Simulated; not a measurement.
**Excited configurations of Np⁸³⁺**

Aim: excitation energies and quantum defects of the outer electron of Np⁸³⁺, by total-energy differences.

Program: a radial shooting solver on a logarithmic mesh, Libxc functionals. Level of theory: Dirac Kohn-Sham, BLYP, spin-unpolarised, spherical densities, finite nucleus; open shells fill j = l - 1/2 first. These are calculated values, not measurements, unless marked.

### Step 1. What is computed

- element: neptunium (Z = 93)
- charge: +83
- electrons: 10
- configuration: [Ne]
- nuclear rms radius: 5.7436 fm

### Step 2. Ground configuration: [Ne]

The run's settings:

```text
Z 93
configuration [Ne]
relativity Dirac
functional b88,lyp
spin unpolarised
j_filling energy
nucleus finite rms 5.7436 fm
c 137.035999084
```

### Step 3. The ion: [He] 2s2 2p5

Input: that of step 2 with these lines changed.

```diff
@@ -1,3 +1,3 @@
 Z 93
-configuration [Ne]
+configuration [He] 2s2 2p5
 relativity Dirac
```

### Step 4. Outer electron in 3s: [He] 2s2 2p5 3s1

Input: that of step 3 with these lines changed.

```diff
@@ -1,3 +1,3 @@
 Z 93
-configuration [He] 2s2 2p5
+configuration [He] 2s2 2p5 3s1
 relativity Dirac
```

### Step 5. Outer electron in 3d: [He] 2s2 2p5 3d1

Input: that of step 4 with these lines changed.

```diff
@@ -1,3 +1,3 @@
 Z 93
-configuration [He] 2s2 2p5 3s1
+configuration [He] 2s2 2p5 3d1
 relativity Dirac
```

### Step 6. Outer electron in 4p: [He] 2s2 2p5 4p1

Input: that of step 5 with these lines changed.

```diff
@@ -1,3 +1,3 @@
 Z 93
-configuration [He] 2s2 2p5 3d1
+configuration [He] 2s2 2p5 4p1
 relativity Dirac
```

### Step 7. Outer electron in 4d: [He] 2s2 2p5 4d1

Input: that of step 6 with these lines changed.

```diff
@@ -1,3 +1,3 @@
 Z 93
-configuration [He] 2s2 2p5 4p1
+configuration [He] 2s2 2p5 4d1
 relativity Dirac
```

### Step 8. Outer electron in 5p: [He] 2s2 2p5 5p1

Input: that of step 7 with these lines changed.

```diff
@@ -1,3 +1,3 @@
 Z 93
-configuration [He] 2s2 2p5 4d1
+configuration [He] 2s2 2p5 5p1
 relativity Dirac
```

### Step 9. Outer electron in 5d: [He] 2s2 2p5 5d1

Input: that of step 8 with these lines changed.

```diff
@@ -1,3 +1,3 @@
 Z 93
-configuration [He] 2s2 2p5 5p1
+configuration [He] 2s2 2p5 5d1
 relativity Dirac
```

### Step 10. Outer electron in 5f: [He] 2s2 2p5 5f1

Input: that of step 9 with these lines changed.

```diff
@@ -1,3 +1,3 @@
 Z 93
-configuration [He] 2s2 2p5 5d1
+configuration [He] 2s2 2p5 5f1
 relativity Dirac
```

### Step 11. Outer electron in 6d: [He] 2s2 2p5 6d1

Input: that of step 10 with these lines changed.

```diff
@@ -1,3 +1,3 @@
 Z 93
-configuration [He] 2s2 2p5 5f1
+configuration [He] 2s2 2p5 6d1
 relativity Dirac
```

### Step 12. Outer electron in 6f: [He] 2s2 2p5 6f1

Input: that of step 11 with these lines changed.

```diff
@@ -1,3 +1,3 @@
 Z 93
-configuration [He] 2s2 2p5 6d1
+configuration [He] 2s2 2p5 6f1
 relativity Dirac
```

### Step 13. Outer electron in 7s: [He] 2s2 2p5 7s1

Input: that of step 12 with these lines changed.

```diff
@@ -1,3 +1,3 @@
 Z 93
-configuration [He] 2s2 2p5 6f1
+configuration [He] 2s2 2p5 7s1
 relativity Dirac
```

### Step 14. Outer electron in 7p: [He] 2s2 2p5 7p1

Input: that of step 13 with these lines changed.

```diff
@@ -1,3 +1,3 @@
 Z 93
-configuration [He] 2s2 2p5 7s1
+configuration [He] 2s2 2p5 7p1
 relativity Dirac
```

### Step 15. Outer electron in 7d: [He] 2s2 2p5 7d1

Input: that of step 14 with these lines changed.

```diff
@@ -1,3 +1,3 @@
 Z 93
-configuration [He] 2s2 2p5 7p1
+configuration [He] 2s2 2p5 7d1
 relativity Dirac
```

What does the calculation give? Wanted: for each run, outer orbital; excitation; binding; n*; quantum defect; <r>.

**Answer**, as computed:

| outer orbital | excitation (eV) | binding (eV) | n* | quantum defect | <r> (bohr) |
| --- | --- | --- | --- | --- | --- |
| 3s | 13166.4 | 12765.5 | 2.742 | 0.258 | 0.1329 |
| 3d | 14775.9 | 11155.9 | 2.934 | 0.066 | 0.1165 |
| 4p | 19106.1 | 6825.7 | 3.750 | 0.250 | 0.2379 |
| 4d | 19678.1 | 6253.7 | 3.918 | 0.082 | 0.2370 |
| 5p | 21665 | 4266.6 | 4.743 | 0.257 | 0.3882 |
| 5d | 21951 | 3981.1 | 4.911 | 0.089 | 0.3932 |
| 5f | 22031 | 3900.7 | 4.961 | 0.039 | 0.3664 |
| 6d | 23182 | 2750.2 | 5.908 | 0.092 | 0.5856 |
| 6f | 23227 | 2705.2 | 5.957 | 0.043 | 0.5601 |
| 7s | 23807 | 2124.6 | 6.722 | 0.278 | 0.8036 |
| 7p | 23821 | 2110.7 | 6.744 | 0.256 | 0.7977 |
| 7d | 23922 | 2010.2 | 6.911 | 0.089 | 0.8146 |

**Reading.** Binding is E(ion) − E, and n* = 84/√(2·binding) in atomic units. The Δ-SCF energy to the ion that was run is 25932 eV (NIST's first ionisation energy, to the ion's ground state: 25870 eV, theoretical). Mean quantum defects: s 0.27, d 0.08, p 0.25, f 0.04. Self-interaction in the functional shifts them, so they are the method's values and not measured ones. Spin polarisation and multiplet splitting are left out, so open shells lie too high by an amount that depends on their filling.

Cost: 14 timed runs behind this needed 0.03 to 0.23 s of wall time each (median 0.08 s), on one thread (processor not recorded).
